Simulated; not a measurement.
# Ge: stress in a strained cell

Aim: deform Ge (zz strain of +3 %) and compute stress, forces and field gradients with LAPW, PAW and all-electron datasets made for the crystal.

Method: DFT LDA, scalar-relativistic.

## Step 1: The structure to begin with

It takes space group Fd-3m (No. 227, cubic). Conventional cell: a = 5.658 Å, b = 5.658 Å, c = 5.658 Å, α = 90.00°, β = 90.00°, γ = 90.00°. Ge (site symmetry -43m) is surrounded by 4 Ge at 2.45 Å.

Structure file:

```cif
data_structure
_symmetry_space_group_name_H-M 'Fd-3m:1'
_symmetry_Int_Tables_number 227
_cell_length_a 5.6575
_cell_length_b 5.6575
_cell_length_c 5.6575
_cell_angle_alpha 90.000
_cell_angle_beta 90.000
_cell_angle_gamma 90.000
_cell_volume 181.09
loop_
_atom_site_label
_atom_site_type_symbol
_atom_site_symmetry_multiplicity
_atom_site_Wyckoff_symbol
_atom_site_fract_x
_atom_site_fract_y
_atom_site_fract_z
_atom_site_occupancy
Ge1 Ge 8 a 0.50000 0.00000 0.50000 1
```

The file gives the conventional cell by its symmetry; the runs use the cell typed in the input.

Atoms are numbered in the order of the input: Ge1, Ge2.

## Step 2: The deformed structure

Space group Fd-3m before, I4_1/amd after.

## Step 3: All-electron LAPW

The input, input.yaml:

```yaml
crystal:
  lattice:
    - [0.0, 2.82877, 2.9136331]
    - [2.82877, 0.0, 2.9136331]
    - [2.82877, 2.82877, 0.0]
  atoms:
    - { symbol: Ge, position: [0.5, 0.5, 0.5] }
    - { symbol: Ge, position: [0.75, 0.75, 0.75] }
kpoints:
  mp_grid: { grid: [10, 10, 10] }
  band_path:
    path:
      - [0.0, 0.0, 0.0]
      - [0.0, 0.5, 0.5]
      - [0.25, 0.75, 0.5]
      - [0.0, 0.5, 0.0]
      - [0.0, 0.0, 0.0]
      - [0.5, 0.5, 0.0]
      - [0.3678244886, 0.6321755114, 0.0]
      - [-0.3678244886, 0.3678244886, 0.0]
      - [0.0, 0.0, 0.0]
    npoints: 5
scf:
  occupations: { method: fermi_dirac, width: 0.05 }
hamiltonian:
  xc: lda
  pseudopotentials: { kind: all_electron, lapw: { basis_error: 0.00025 } }
output:
  forces: true
  stress: true
  eigenvalues: true
```

Command:

```sh
$ dft run input.yaml --threads 1 --pin off --max-ram 3072MiB --backend cpu --events-out ev --progress --plain --runs-dir out
```

Standard output (excerpt; [...] marks lines left out):

```text
LAPW: plane waves up to 9.716 Å⁻¹, error target 2.5e-4 eV per atom; small_component_spin mean_spin; Ge in spheres of 1.237 Å, 22 of its electrons in bands, Dirac shells []
[...]
Pseudopotentials: kind: all_electron
Pseudopotential: Ge, LAPW, valence charge 22, Koelling and Harmon's equation, gaussian nucleus
Functional definition: SPW92
[...]
Crystal: 2 atoms, lattice volume = 46.629 Å³
Basis set: ecut = 359.6415451288051 eV, 733 PW (Γ), FFT grids on a1−a2, a2, a3, exchange–correlation at level 2
Bands: 27, of which v1, the nominal top of the filled ones, is band 22 counted from 1 (21 counted from 0)
Symmetry: 16 space group operations
Space group: I41/amd (ITA 141), of the structure as read, at distance tolerance 3.6e-5 Å
k-points: 102 of 1000
[...]
SCF iter   1: F=—  HF=-114074.433949 eV  |F-HF|=—  |Δ(HF+E_count)|=         —  Δρ=2.79e-2  dr2=4.12e-1  ethr=9.33e-4  ⟨swp⟩=2.1  Hψ=16965  notcnv=0
[...]
the basis was enlarged: its passes take 252.4 KiB over the memory plan, 1 of 1 planned eigensolver slots
[...]
SCF iter   6: F=-114074.291473 eV  HF=-114074.291473 eV  |F-HF|=5.38e-10  |Δ(HF+E_count)|=   2.59e-7  Δρ=4.85e-6  dr2=6.96e-9  ethr=1.77e-9  ⟨swp⟩=2.2  Hψ=7676  notcnv=0
[...]
NSCF: frozen V_eff on 41 k-points
SCF converged after 6 iterations
Free energy (F): -114074.291473 eV
[...]
E sigma→0 (E₀):  -114074.290796 eV
Entropy (-TS):   -0.001354 eV (-0.677 meV/atom)
Fermi energy:    9.194219 eV
[...]
--- Forces (eV/Å), atoms counted from 1 ---
  atom   1  Ge     0.00000000     0.00000000     0.00000000
  atom   2  Ge     0.00000000     0.00000000     0.00000000
[...]
--- Stress (GPa, compression-positive) ---
       -2.331715       0.000000       0.000000
        0.000000      -2.331715       0.000000
        0.000000       0.000000      -4.469554
  P = ⅓ Tr σ = -3.0443 GPa (-30.443 kbar)
--- Band table (eV; the first three rows and the last of 102) ---
[...]
```

Wall time 47 s (1 thread of Arm Neoverse V2, shared host); peak memory 0.56 GiB.

Read from it: pressure -3.04 GPa; no gap.

## Step 4: PAW with frozen cores

The input, input.yaml:

```yaml
crystal:
  lattice:
    - [0.0, 2.82877, 2.9136331]
    - [2.82877, 0.0, 2.9136331]
    - [2.82877, 2.82877, 0.0]
  atoms:
    - { symbol: Ge, position: [0.5, 0.5, 0.5] }
    - { symbol: Ge, position: [0.75, 0.75, 0.75] }
kpoints:
  mp_grid: { grid: [10, 10, 10] }
scf:
  occupations: { method: fermi_dirac, width: 0.05 }
hamiltonian:
  xc: lda
  pseudopotentials: { kind: paw }
output:
  forces: true
  stress: true
  eigenvalues: true
  efg: { contact_densities: true }
```

Command:

```sh
$ dft run input.yaml --threads 1 --pin off --max-ram 3072MiB --backend cpu --events-out ev --progress --plain --runs-dir out
```

Standard output (excerpt; [...] marks lines left out):

```text
[...]
Pseudopotentials: kind: paw
Pseudopotential: Ge, paw, valence charge 14, recommended cutoff 420 eV (normal)
Functional definition: SPW92
[...]
Crystal: 2 atoms, lattice volume = 46.629 Å³
Basis set: ecut = 420 eV, 909 PW (Γ)
Bands: 18, of which v1, the nominal top of the filled ones, is band 14 counted from 1 (13 counted from 0)
Symmetry: 16 space group operations
Space group: I41/amd (ITA 141), of the structure as read, at distance tolerance 3.6e-5 Å
k-points: 102 of 1000
[...]
SCF iter   1: F=—  HF=-8431.410646 eV  |F-HF|=—  |Δ(HF+E_count)|=         —  Δρ=5.11e-3  dr2=5.03e-3  ethr=1.77e-3  ⟨swp⟩=6.0  Hψ=8795  notcnv=0
[...]
SCF iter   8: F=-8431.408788 eV  HF=-8431.408788 eV  |F-HF|=3.09e-9  |Δ(HF+E_count)|=   7.24e-8  Δρ=2.13e-6  dr2=1.72e-9  ethr=3.57e-10  ⟨swp⟩=4.0  Hψ=6308  notcnv=0
[...]
SCF converged after 8 iterations
Free energy (F): -8431.408788 eV
[...]
  atom   1  Ge    -0.00000000     0.00000000     0.00000000
  atom   2  Ge     0.00000000     0.00000000     0.00000000
[...]
--- Stress (GPa, compression-positive) ---
       -2.352122       0.000000       0.000000
        0.000000      -2.352122       0.000000
        0.000000       0.000000      -4.490532
  P = ⅓ Tr σ = -3.0649 GPa (-30.649 kbar)
--- PAW observables at the nuclei: V_zz in 10²¹ V/m², potentials from the cell's mean, atoms counted from 1 ---
  atom   1  Ge V_zz =    -0.198081   η = 0.0000   by run symmetry: allowed
            electrostatic potential = -4321.006217 V   contact ρ = 209213.885394 e/Å³
  atom   2  Ge V_zz =    -0.198081   η = 0.0000   by run symmetry: allowed
            electrostatic potential = -4321.006217 V   contact ρ = 209213.885394 e/Å³
--- Band table (eV; the first three rows and the last of 102) ---
  k-point 0: bands = ["-17.0073", "-17.0073", "-17.0008", "-16.9721", "-16.9699", "-16.7833", "-16.7719", "-16.7719", "-16.7694", "-16.7619", "-4.7192", "7.4163", "7.7243", "7.9544", "7.9544", "10.3477", "10.3477", "10.4899"]
[...]
```

Wall time 5.7 s (1 thread of Arm Neoverse V2, shared host); peak memory 0.36 GiB.

This run gives: pressure -3.06 GPa; no gap; Vzz Ge1 -0.20 (η = 0.00) (10²¹ V/m²).

## Step 5: Datasets made for this crystal

input.yaml, as its differences from that of step 4:

```diff
@@ -14,3 +14,3 @@
   xc: lda
-  pseudopotentials: { kind: paw }
+  pseudopotentials: { kind: all_electron, datasets: crystal }
 output:
```

Command:

```sh
$ dft run input.yaml --threads 1 --pin off --max-ram 3072MiB --backend cpu --events-out ev --progress --plain --runs-dir out
```

Standard output (excerpt; [...] marks lines left out):

```text
[...]
Pseudopotentials: kind: all_electron
Pseudopotential: Ge, paw, valence charge 14, recommended cutoff 140 eV (normal), Koelling and Harmon's equation, gaussian nucleus
Functional definition: SPW92
[...]
Crystal: 2 atoms, lattice volume = 46.629 Å³
Basis set: ecut = 140 eV, 169 PW (Γ)
Bands: 8, of which v1, the nominal top of the filled ones, is band 4 counted from 1 (3 counted from 0)
Symmetry: 16 space group operations
Space group: I41/amd (ITA 141), of the structure as read, at distance tolerance 3.6e-5 Å
k-points: 102 of 1000
[...]
SCF iter   1: F=—  HF=-114074.467814 eV  |F-HF|=—  |Δ(HF+E_count)|=         —  Δρ=3.23e-2  dr2=4.93e-1  ethr=7.01e-3  ⟨swp⟩=3.0  Hψ=5748  notcnv=0
[...]
SCF iter   6: F=-114074.291729 eV  HF=-114074.291729 eV  |F-HF|=4.37e-8  |Δ(HF+E_count)|=   5.05e-8  Δρ=5.66e-6  dr2=1.50e-8  ethr=2.95e-10  ⟨swp⟩=3.8  Hψ=1745  notcnv=0
[...]
--- Forces (eV/Å), atoms counted from 1 ---
  atom   1  Ge     0.00000000    -0.00000000     0.00000000
  atom   2  Ge    -0.00000000    -0.00000000     0.00000000
[...]
--- Stress (GPa, compression-positive) ---
       -2.332232       0.000000       0.000000
        0.000000      -2.332232      -0.000000
        0.000000       0.000000      -4.469659
  P = ⅓ Tr σ = -3.0447 GPa (-30.447 kbar)
  It holds what live shells' own plane waves past their cutoff add
--- PAW observables at the nuclei: V_zz in 10²¹ V/m², potentials from the cell's mean, atoms counted from 1 ---
  atom   1  Ge V_zz =    -0.204670   η = 0.0000   by run symmetry: allowed
            electrostatic potential = -4317.539949 V   contact ρ = 209280.290448 e/Å³
  atom   2  Ge V_zz =    -0.204670   η = 0.0000   by run symmetry: allowed
            electrostatic potential = -4317.539949 V   contact ρ = 209280.290448 e/Å³
--- Band table (eV; the first three rows and the last of 102) ---
  k-point 0: bands = ["-3.3451", "8.7904", "9.0995", "9.3296", "9.3296", "11.7237"]
[...]
```

Run time: 5 s. Hardware: 1 thread of Arm Neoverse V2, shared host; peak memory 0.37 GiB.

Result: pressure -3.04 GPa; no gap; Vzz Ge1 -0.20 (η = 0.00) (10²¹ V/m²).

## Step 6: Stress and forces compared

Stress (GPa, compression positive):

| method | xx | yy | zz | yz | xz | xy |
| --- | --- | --- | --- | --- | --- | --- |
| LAPW | -2.33 | -2.33 | -4.47 | 0.00 | 0.00 | 0.00 |
| PAW | -2.35 | -2.35 | -4.49 | 0.00 | 0.00 | 0.00 |
| crystal datasets | -2.33 | -2.33 | -4.47 | 0.00 | 0.00 | 0.00 |

| method | pressure (GPa) | Vzz Ge1 (10²¹ V/m²) | SCF cycles, all passes |
| --- | --- | --- | --- |
| LAPW | -3.04 | – | 6 |
| PAW | -3.06 | -0.20 | 8 |
| crystal datasets | -3.04 | -0.20 | 6 |

## Step 7: Outcome

```
                                 quantity                                              value
                                 pressure  LAPW -3.04, PAW -3.06, crystal datasets -3.04 GPa
largest shear or deviatoric stress (LAPW)                                           1.43 GPa
```

In words: The largest part of the stress beyond the pressure is 1.43 GPa in size, in the zz component; the atoms are carried along and not relaxed. No run of the undeformed cell stands beside it, so the pressure holds what the given cell had before the change. PAW: stress within 0.02 GPa of LAPW. Crystal datasets: stress within 0.01 GPa of LAPW.
